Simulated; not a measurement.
# Rb₂Pd: a line through an energy map

One line of a two-coordinate grid on Rb₂Pd (Fm-3m, No. 225; 3 atoms in the cell): volume per atom is varied, at c/a of the conventional cell = 0.923.

Program: an electronic-structure code. Level of theory: DFT PBEsol, scalar-relativistic, plane waves, PAW. These are calculated values, not measurements.

16 further runs of the same task are left out: 16 set aside as unsound or not needed.

## Step 1: The system as given

The structure is cubic, space group Fm-3m (No. 225). The conventional cell has a = 7.972 Å, b = 7.972 Å, c = 7.972 Å, α = 90.00°, β = 90.00°, γ = 90.00°. Rb (site symmetry -43m) has 4 Pd at 3.45 Å as nearest neighbours. Around Pd (site symmetry m-3m) lie 8 Rb at 3.45 Å.

As a file:

```
CELL_PARAMETERS angstrom
0.00000 3.98578 3.98578
3.98578 0.00000 3.98578
3.98578 3.98578 0.00000
ATOMIC_POSITIONS crystal
Rb 0.25000 0.25000 0.25000
Rb 0.75000 0.75000 0.75000
Pd 0.00000 0.00000 0.00000
```

It goes back to an entry of the Materials Project, which need not be the stable form.

It is the result of an earlier relaxation at this level (volume 42.21 Å³/atom; gap on the mesh: 0.88 eV).

## Step 2: Plan of the line

The energy is mapped over volume and the cell's shape.

The axes are (1) volume per atom: 7 values from 37.15 to 47.28 Å³; (2) c/a of the conventional cell: 7 values from 0.886 to 1.128.

Nothing else is relaxed (symmetry fixes all fractional coordinates). Energies count from the relaxed crystal. Points are written as (first, second).

## Step 3: Point (37.15 Å³, 0.923)

File input.yaml:

```yaml
crystal:
  lattice:
    - [0.0, 3.9231932688, 3.6203227484]
    - [3.9231932688, 0.0, 3.6203227484]
    - [3.9231932688, 3.9231932688, 0.0]
  atoms:
    - { symbol: Rb, position: [0.25, 0.25, 0.25] }
    - { symbol: Rb, position: [0.75, 0.75, 0.75] }
    - { symbol: Pd, position: [0.0, 0.0, 0.0] }
basis:
  ecutwfc: 420
kpoints:
  mp_grid: { grid: [8, 8, 8] }
hamiltonian:
  xc: pbesol
  pseudopotentials: { kind: paw }
scf:
  occupations: { method: gaussian, width: 0.05 }
output:
  forces: true
  stress: true
  eigenvalues: true
```

The run is started by

```sh
> dft run input.yaml --threads 1 --pin off --max-ram 2048MiB --backend cpu --events-out ev --progress --plain --runs-dir out
```

What it wrote (excerpt; [...] marks lines left out):

```text
Warning: RAYON_NUM_THREADS=1 ignored (pool sized by the plan → 1); use --threads N
[...]
Pseudopotentials: kind: paw
Pseudopotential: Rb, paw, valence charge 9, recommended cutoff 420 eV (normal), Rb.paw
Pseudopotential: Pd, paw, valence charge 18, recommended cutoff 420 eV (normal), Pd.paw
Functional definition: PBEsol
[...]
Crystal: 3 atoms, lattice volume = 111.444 Å³
Basis set: ecut = 420 eV, 2173 PW (Γ), exchange–correlation on 72×72×80 points (8 copies of the dense FFT grid, shifted against one another)
Bands: 22, of which v1, the nominal top of the filled ones, is band 18 counted from 1 (17 counted from 0)
Symmetry: 16 space group operations
Space group: I4/mmm (ITA 139), of the structure as read, at distance tolerance 4.8e-5 Å
k-points: 59 of 512
[...]
SCF iter   1: F=—  HF=-13339.897541 eV  |F-HF|=—  |Δ(HF+E_count)|=         —  Δρ=3.06e-3  dr2=9.45e-3  ethr=1.77e-3  ⟨swp⟩=6.0  Hψ=6426  notcnv=0
[...]
SCF iter   6: F=-13339.898205 eV  HF=-13339.898205 eV  |F-HF|=8.19e-8  |Δ(HF+E_count)|=   3.92e-7  Δρ=9.69e-6  dr2=8.14e-8  ethr=2.78e-10  ⟨swp⟩=5.3  Hψ=7199  notcnv=0
[...]
SCF converged after 6 iterations
Free energy (F): -13339.898205 eV
[...]
E sigma→0 (E₀):  -13339.898205 eV
Fermi energy:    6.359813 eV
[...]
--- Forces (eV/Å), atoms counted from 1 ---
  atom   1  Rb     0.00000000     0.00000000     0.00000000
  atom   2  Rb     0.00000000     0.00000000    -0.00000000
  atom   3  Pd     0.00000000     0.00000000     0.00000000
[...]
--- Stress (GPa, compression-positive) ---
        1.335585      -0.000000       0.000000
       -0.000000       1.335585       0.000000
        0.000000       0.000000       2.679534
  P = ⅓ Tr σ = 1.7836 GPa (17.836 kbar)
--- Band table (eV; the first three rows and the last of 59) ---
  k-point 0: bands = ["-76.4354", "-42.2372", "-42.2372", "-42.2183", "-21.3134", "-21.1595", "-5.8541", "-5.5459", "-5.5459", "-5.2142", "-5.2142", "-5.0467", "3.7638", "4.7857", "4.8966", "5.0705", "5.1040", "5.1040", "8.1269", "8.1269", "8.4543", "10.2067"]
[...]
```

Run time: 13 s. Hardware: 1 thread of Arm Neoverse N1, shared host; peak memory 0.4 GiB.

On the map this point reads 33.5 meV/atom.

## Step 4: Point (38.84 Å³, 0.923)

input.yaml, as its differences from that of step 3:

```diff
@@ -2,5 +2,5 @@
   lattice:
-    - [0.0, 3.9231932688, 3.6203227484]
-    - [3.9231932688, 0.0, 3.6203227484]
-    - [3.9231932688, 3.9231932688, 0.0]
+    - [0.0, 3.9817383851, 3.6743481817]
+    - [3.9817383851, 0.0, 3.6743481817]
+    - [3.9817383851, 3.9817383851, 0.0]
   atoms:
```

The run is started by

```sh
> dft run input.yaml --threads 1 --pin off --max-ram 2048MiB --backend cpu --events-out ev --progress --plain --runs-dir out
```

What it wrote (excerpt; [...] marks lines left out):

```text
[...]
SCF converged after 7 iterations
Free energy (F): -13339.942347 eV
[...]
E sigma→0 (E₀):  -13339.942347 eV
Fermi energy:    5.941899 eV
[...]
--- Forces (eV/Å), atoms counted from 1 ---
  atom   1  Rb    -0.00000000    -0.00000000     0.00000000
  atom   2  Rb    -0.00000000    -0.00000000     0.00000000
  atom   3  Pd     0.00000000     0.00000000     0.00000000
[...]
--- Stress (GPa, compression-positive) ---
        0.594163       0.000000       0.000000
        0.000000       0.594163       0.000000
        0.000000       0.000000       1.924036
  P = ⅓ Tr σ = 1.0375 GPa (10.375 kbar)
--- Band table (eV; the first three rows and the last of 59) ---
  k-point 0: bands = ["-76.7589", "-42.5603", "-42.5603", "-42.5416", "-21.7283", "-21.5981", "-6.2280", "-5.9437", "-5.9437", "-5.6509", "-5.6509", "-5.5051", "3.4217", "4.4900", "4.5933", "4.7359", "4.7667", "4.7667", "7.7752", "7.7752", "8.0905", "9.7788"]
[...]
```

Wall time 14 s (1 thread of Arm Neoverse N1, shared host); peak memory 0.42 GiB.

That is 18.8 meV/atom from the zero.

## Step 5: Changing settings: ecutwfc 58.8 Ry, eigensolver.kind davidson, mixing.algorithm anderson, mixing.beta 0.1

input.yaml, as its differences from that of step 4:

```diff
@@ -10,3 +10,3 @@
 basis:
-  ecutwfc: 420
+  ecutwfc: "58.8 Ry"
 kpoints:
@@ -18,5 +18,7 @@
   occupations: { method: gaussian, width: 0.05 }
+  eigensolver: { kind: davidson }
+  mixing: { algorithm: anderson, beta: 0.1 }
 output:
   forces: true
+  eigenvalues: true
   stress: true
-  eigenvalues: true
```

The run is started by

```sh
> dft run input.yaml --threads 1 --pin off --max-ram 2048MiB --backend cpu --events-out ev --progress --plain --runs-dir out
```

What it wrote (excerpt; [...] marks lines left out):

```text
Warning: RAYON_NUM_THREADS=1 ignored (pool sized by the plan → 1); use --threads N
[...]
Pseudopotentials: kind: paw
Pseudopotential: Rb, paw, valence charge 9, recommended cutoff 420 eV (normal), Rb.paw
Pseudopotential: Pd, paw, valence charge 18, recommended cutoff 420 eV (normal), Pd.paw
Functional definition: PBEsol
[...]
Crystal: 3 atoms, lattice volume = 116.508 Å³
Basis set: ecut = 800.0147556320471 eV, 5997 PW (Γ), exchange–correlation on 100×100×108 points (8 copies of the dense FFT grid, shifted against one another)
Bands: 22, of which v1, the nominal top of the filled ones, is band 18 counted from 1 (17 counted from 0)
Symmetry: 16 space group operations
Space group: I4/mmm (ITA 139), of the structure as read, at distance tolerance 4.9e-5 Å
k-points: 59 of 512
[...]
Stability not checked: this state was not tested for a lower state beside it, because the mixer in use, unlike msr1, does not test its closes by its own steps (another_mixer; see scf.mixing.algorithm and scf.lower_state_search)
Free energy (F): -13339.944646 eV
[...]
E sigma→0 (E₀):  -13339.944646 eV
Fermi energy:    5.941716 eV
[...]
--- Forces (eV/Å), atoms counted from 1 ---
  atom   1  Rb    -0.00000000    -0.00000000     0.00000000
  atom   2  Rb    -0.00000000    -0.00000000     0.00000000
  atom   3  Pd     0.00000000     0.00000000    -0.00000000
[...]
--- Stress (GPa, compression-positive) ---
        0.593312       0.000000       0.000000
        0.000000       0.593312      -0.000000
        0.000000       0.000000       1.923020
  P = ⅓ Tr σ = 1.0365 GPa (10.365 kbar)
--- Band table (eV; the first three rows and the last of 59) ---
  k-point 0: bands = ["-76.7610", "-42.5615", "-42.5615", "-42.5429", "-21.7284", "-21.5983", "-6.2281", "-5.9438", "-5.9438", "-5.6510", "-5.6510", "-5.5052", "3.4215", "4.4903", "4.5935", "4.7360", "4.7668", "4.7668", "7.7751", "7.7751", "8.0904"]
[...]
```

Run time: 57 s. Hardware: 1 thread of Arm Neoverse N1, shared host; peak memory 0.59 GiB.

| run | ending | energy change | pressure (GPa) | gap (eV) | force (eV/Å) | cycles | time |
| --- | --- | --- | --- | --- | --- | --- | --- |
| step 4 | converged | 0 | 1.0 | 0.77 | 0.00 | 7 | 14 s |
| variant | converged | -0.8 meV/atom | 1.0 | 0.77 | 0.00 | 12 | 57 s |

Changing the cutoff, solver and mixing moves the energy by -0.8 meV/atom. More plane waves (800.015 against 420 eV) lower the energy, so the reference carries about that much basis error. Cost: 12 SCF cycles against 7, 57 s against 14 s.

## Step 6: Point (40.52 Å³, 0.923)

input.yaml, as its differences from that of step 4:

```diff
@@ -2,5 +2,5 @@
   lattice:
-    - [0.0, 3.9817383851, 3.6743481817]
-    - [3.9817383851, 0.0, 3.6743481817]
-    - [3.9817383851, 3.9817383851, 0.0]
+    - [0.0, 4.0386439357, 3.7268606238]
+    - [4.0386439357, 0.0, 3.7268606238]
+    - [4.0386439357, 4.0386439357, 0.0]
   atoms:
```

The run is started by

```sh
> dft run input.yaml --threads 1 --pin off --max-ram 2048MiB --backend cpu --events-out ev --progress --plain --runs-dir out
```

What it wrote (excerpt; [...] marks lines left out):

```text
[...]
SCF converged after 7 iterations
Free energy (F): -13339.965371 eV
[...]
E sigma→0 (E₀):  -13339.965371 eV
Fermi energy:    5.566941 eV
[...]
--- Forces (eV/Å), atoms counted from 1 ---
  atom   1  Rb    -0.00000000    -0.00000000     0.00000000
  atom   2  Rb    -0.00000000    -0.00000000     0.00000000
  atom   3  Pd    -0.00000000    -0.00000000    -0.00000000
[...]
--- Stress (GPa, compression-positive) ---
        0.003329       0.000000       0.000000
        0.000000       0.003329      -0.000000
        0.000000      -0.000000       1.314441
  P = ⅓ Tr σ = 0.4404 GPa (4.404 kbar)
--- Band table (eV; the first three rows and the last of 59) ---
  k-point 0: bands = ["-77.0547", "-42.8558", "-42.8558", "-42.8374", "-22.1142", "-22.0036", "-6.5771", "-6.3142", "-6.3142", "-6.0549", "-6.0549", "-5.9279", "3.1134", "4.2185", "4.3150", "4.4311", "4.4597", "4.4597", "7.4515", "7.4515", "7.7560", "9.3853"]
[...]
```

Wall time 14 s (1 thread of Arm Neoverse N1, shared host); peak memory 0.42 GiB.

That is 11.1 meV/atom from the zero.

## Step 7: The run at (42.21 Å³, 0.923)

input.yaml, as its differences from that of step 6:

```diff
@@ -2,5 +2,5 @@
   lattice:
-    - [0.0, 4.0386439357, 3.7268606238]
-    - [4.0386439357, 0.0, 3.7268606238]
-    - [4.0386439357, 4.0386439357, 0.0]
+    - [0.0, 4.0939649502, 3.777910856]
+    - [4.0939649502, 0.0, 3.777910856]
+    - [4.0939649502, 4.0939649502, 0.0]
   atoms:
```

The run is started by

```sh
> dft run input.yaml --threads 1 --pin off --max-ram 2048MiB --backend cpu --events-out ev --progress --plain --runs-dir out
```

What it wrote (excerpt; [...] marks lines left out):

```text
Warning: RAYON_NUM_THREADS=1 ignored (pool sized by the plan → 1); use --threads N
[...]
Pseudopotentials: kind: paw
Pseudopotential: Rb, paw, valence charge 9, recommended cutoff 420 eV (normal), Rb.paw
Pseudopotential: Pd, paw, valence charge 18, recommended cutoff 420 eV (normal), Pd.paw
Functional definition: PBEsol
[...]
Crystal: 3 atoms, lattice volume = 126.640 Å³
Basis set: ecut = 420 eV, 2477 PW (Γ), exchange–correlation on 80×80×80 points (8 copies of the dense FFT grid, shifted against one another)
Bands: 22, of which v1, the nominal top of the filled ones, is band 18 counted from 1 (17 counted from 0)
Symmetry: 16 space group operations
Space group: I4/mmm (ITA 139), of the structure as read, at distance tolerance 5.0e-5 Å
k-points: 59 of 512
[...]
SCF iter   1: F=—  HF=-13339.970393 eV  |F-HF|=—  |Δ(HF+E_count)|=         —  Δρ=2.26e-3  dr2=7.42e-3  ethr=1.77e-3  ⟨swp⟩=6.0  Hψ=6401  notcnv=0
[...]
SCF iter   7: F=-13339.971443 eV  HF=-13339.971443 eV  |F-HF|=2.92e-8  |Δ(HF+E_count)|=   1.07e-6  Δρ=5.88e-6  dr2=6.86e-8  ethr=2.78e-10  ⟨swp⟩=7.8  Hψ=6864  notcnv=0
[...]
SCF converged after 7 iterations
Free energy (F): -13339.971443 eV
[...]
E sigma→0 (E₀):  -13339.971443 eV
Fermi energy:    5.225306 eV
[...]
--- Forces (eV/Å), atoms counted from 1 ---
  atom   1  Rb     0.00000000     0.00000000     0.00000000
  atom   2  Rb     0.00000000     0.00000000     0.00000000
  atom   3  Pd    -0.00000000     0.00000000     0.00000000
[...]
--- Stress (GPa, compression-positive) ---
       -0.468755       0.000000       0.000000
        0.000000      -0.468755       0.000000
        0.000000       0.000000       0.820087
  P = ⅓ Tr σ = -0.0391 GPa (-0.391 kbar)
--- Band table (eV; the first three rows and the last of 59) ---
  k-point 0: bands = ["-77.3257", "-43.1268", "-43.1268", "-43.1086", "-22.4737", "-22.3794", "-6.9034", "-6.6599", "-6.6599", "-6.4295", "-6.4295", "-6.3189", "2.8348", "3.9685", "4.0590", "4.1525", "4.1794", "4.1794", "7.1529", "7.1529", "7.4478", "9.0225"]
[...]
```

Wall time 15 s (1 thread of Arm Neoverse N1, shared host); peak memory 0.43 GiB.

On the map this point reads 9.1 meV/atom.

[end of part 1 of 2]
